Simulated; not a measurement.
# ThGeS (I4/mmm): the equilibrium volume, part 3 of 3

At what volume is ThGeS (I4/mmm) free of pressure?

DFT PBEsol, scalar-relativistic, plane waves, PAW. The steps go on from the part before.

## 6. Next volume: 21.662 Å³/atom, shape and atoms relaxed (PBEsol, 6×6×6 mesh)

input.yaml reads:

```yaml
crystal:
  lattice:
    - [-1.960306059, 1.960306059, 8.4554229513]
    - [1.960306059, -1.960306059, 8.4554229513]
    - [1.960306059, 1.960306059, -8.4554229513]
  atoms:
    - { symbol: Th, position: [0.1407961345, 0.1407961345, 0.0] }
    - { symbol: Th, position: [0.8592038655, 0.8592038655, 0.0] }
    - { symbol: Ge, position: [0.5, 0.0, 0.5] }
    - { symbol: Ge, position: [0.0, 0.5, 0.5] }
    - { symbol: S, position: [0.313274981, 0.313274981, 0.0] }
    - { symbol: S, position: [0.686725019, 0.686725019, 0.0] }
basis:
  ecutwfc: 420
  ecutrho_ratio: 4
kpoints:
  mp_grid: { grid: [6, 6, 6] }
hamiltonian:
  xc: pbesol
scf:
  occupations: { method: gaussian, width: 0.05 }
output:
  forces: true
  stress: true
  eigenvalues: true
relax:
  f_tol: 0.01
  max_steps: 40
  cell: { stress_tol: 0.1, fix: [volume] }
```

On the command line:

```
$ dft run input.yaml --threads 8 --pin off --max-ram 12288MiB --backend cpu --events-out ev --progress --plain --runs-dir out
```

The program printed (excerpt; [...] marks lines left out):

```text
Warning: RAYON_NUM_THREADS=8 ignored (pool sized by the plan → 8); use --threads N
[...]
Pseudopotentials: kind: paw
Pseudopotential: Th, paw, valence charge 12, recommended cutoff 420 eV (normal), Th.paw
Pseudopotential: Ge, paw, valence charge 14, recommended cutoff 420 eV (normal), Ge.paw
Pseudopotential: S, paw, valence charge 6, recommended cutoff 420 eV (normal), S.paw
Functional definition: PBEsol
[...]
Crystal: 6 atoms, lattice volume = 129.970 Å³
[...]
  atoms:
    - { symbol: Th, position: [0.14092641878257697, 0.14092641878257697, -1.410008835126177e-36] }
    - { symbol: Th, position: [0.8590735812174229, 0.8590735812174229, 3.5510930266212375e-37] }
    - { symbol: Ge, position: [0.49999999999999994, 4.274188603495824e-21, 0.49999999999999994] }
    - { symbol: Ge, position: [4.2741886034958235e-21, 0.49999999999999994, 0.49999999999999994] }
    - { symbol: S, position: [0.3132203142220369, 0.3132203142220369, 1.8027573072495423e-37] }
    - { symbol: S, position: [0.6867796857779632, 0.6867796857779632, 2.999245873109476e-37] }
```

It took 7 s on 8 threads of Arm Neoverse V1, shared host; peak memory 0.7 GiB.

Relaxation path:

```csv
step,energy from step 1 (meV/atom),largest force component (eV/Å),pressure (GPa),volume (Å³/atom)
1,0.0,0.025,0.01,21.662
2,0.1,0.064,-0.02,21.662
3,0.0,0.002,0.00,21.662
4,0.0,0.002,0.00,21.662
```

Step 1 is the start. Step 2 was tried and not accepted. Step 4 repeats the geometry before it on a plane-wave basis chosen anew for the final cell, which leaves the energy as it was.

Read off: volume 21.662 Å³/atom, pressure 0.00 GPa, no gap.

## 7. The same volume on a finer mesh, shape and atoms relaxed

input.yaml reads:

```yaml
crystal:
  lattice:
    - [-1.9603904602, 1.9603904602, 8.4546948997]
    - [1.9603904602, -1.9603904602, 8.4546948997]
    - [1.9603904602, 1.9603904602, -8.4546948997]
  atoms:
    - { symbol: Th, position: [0.1409264188, 0.1409264188, 0.0] }
    - { symbol: Th, position: [0.8590735812, 0.8590735812, 0.0] }
    - { symbol: Ge, position: [0.5, 0.0, 0.5] }
    - { symbol: Ge, position: [0.0, 0.5, 0.5] }
    - { symbol: S, position: [0.3132203142, 0.3132203142, 0.0] }
    - { symbol: S, position: [0.6867796858, 0.6867796858, 0.0] }
basis:
  ecutwfc: 420
  ecutrho_ratio: 4
kpoints:
  mp_grid: { grid: [8, 8, 8] }
hamiltonian:
  xc: pbesol
scf:
  occupations: { method: gaussian, width: 0.05 }
output:
  forces: true
  stress: true
  eigenvalues: true
relax:
  f_tol: 0.01
  max_steps: 40
  cell: { stress_tol: 0.1, fix: [volume] }
```

On the command line:

```
$ dft run input.yaml --threads 8 --pin off --max-ram 12288MiB --backend cpu --events-out ev --progress --plain --runs-dir out
```

The program printed (excerpt; [...] marks lines left out):

```text
Warning: RAYON_NUM_THREADS=8 ignored (pool sized by the plan → 8); use --threads N
[...]
Pseudopotentials: kind: paw
Pseudopotential: Th, paw, valence charge 12, recommended cutoff 420 eV (normal), Th.paw
Pseudopotential: Ge, paw, valence charge 14, recommended cutoff 420 eV (normal), Ge.paw
Pseudopotential: S, paw, valence charge 6, recommended cutoff 420 eV (normal), S.paw
Functional definition: PBEsol
[...]
Crystal: 6 atoms, lattice volume = 129.970 Å³
[...]
  atoms:
    - { symbol: Th, position: [0.14110434638305364, 0.14110434638305364, -1.918792199308888e-35] }
    - { symbol: Th, position: [0.8588956536169463, 0.8588956536169463, -2.2257989511983099e-35] }
    - { symbol: Ge, position: [0.5, 4.274556662886316e-21, 0.5] }
    - { symbol: Ge, position: [4.2745566628863054e-21, 0.5, 0.5] }
    - { symbol: S, position: [0.31338106597211945, 0.31338106597211945, -7.675168797235548e-37] }
    - { symbol: S, position: [0.6866189340278807, 0.6866189340278807, 7.67516879723555e-37] }
```

Run time: 13 s. Hardware: 8 threads of Arm Neoverse V1, shared host; peak memory 0.77 GiB.

The steps of the relaxation:

| step | energy from step 1 (meV/atom) | largest force component (eV/Å) | pressure (GPa) | volume (Å³/atom) |
| --- | --- | --- | --- | --- |
| 1 | 0.0 | 0.030 | 0.00 | 21.662 |
| 2 | 0.1 | 0.068 | -0.04 | 21.662 |
| 3 | 0.0 | 0.000 | -0.01 | 21.662 |
| 4 | 0.0 | 0.000 | -0.01 | 21.662 |

Step 1 is the start. Step 2 was tried and not accepted. Step 4 repeats the geometry before it on a plane-wave basis chosen anew for the final cell, which leaves the energy as it was. The run keeps the 16 symmetry operations that it found, so it can't reach a distortion that breaks them.

Read off: volume 21.662 Å³/atom, pressure -0.01 GPa, metallic.

## 8. Pressure against volume so far

| step | level | mesh | relaxed | volume (Å³/atom) | pressure (GPa) |
| --- | --- | --- | --- | --- | --- |
| 2 | PBEsol | 6×6×6 | nothing | 24.268 | -9.73 |
| 3 | PBEsol | 6×6×6 | shape, atoms | 24.268 | -9.73 |
| 4 | PBEsol | 6×6×6 | shape, atoms | 23.054 | -5.96 |
| 5 | PBEsol | 6×6×6 | shape, atoms | 21.902 | -1.18 |
| 6 | PBEsol | 6×6×6 | shape, atoms | 21.662 | 0.00 |
| 7 | PBEsol | 8×8×8 | shape, atoms | 21.662 | -0.01 |

How the cell compares, before and after:

| cell as typed | before | after | change |
| --- | --- | --- | --- |
| a (Å) | 9.285 | 8.899 | -4.2 % |
| b (Å) | 9.285 | 8.899 | -4.2 % |
| c (Å) | 9.285 | 8.899 | -4.2 % |
| α (°) | 154.74 | 154.55 | -0.19° |
| β (°) | 154.74 | 154.55 | -0.19° |
| γ (°) | 36.03 | 36.30 | +0.27° |
| volume (Å³/atom) | 24.268 | 21.662 | -10.7 % |
| shortest distance (Å) | 2.871 | 2.772 | -3.5 % |
| space group | I4/mmm | I4/mmm | same |

## 9. Outcome

This closing draws on all 3 parts. Changes of volume or cell count from the first structure of part 1.

| quantity | value |
| --- | --- |
| volume | 21.662 Å³/atom |
| pressure | -0.01 GPa |
| conventional cell | a = 3.920 Å, b = 3.920 Å, c = 16.912 Å, α = 90.00°, β = 90.00°, γ = 90.00° |
| gap on the mesh | none (metal) |

What this shows: Over the 6 runs shown the cell moved from 24.27 to 21.66 Å³/atom, a change of -10.7 %, where the pressure is zero within 0.01 GPa. Spin–orbit coupling is left out, though the cell holds Th; in elements this heavy it can shift levels and gaps by tenths of an eV. No dispersion term is included, so distances between weakly bound layers or units are the least certain numbers.
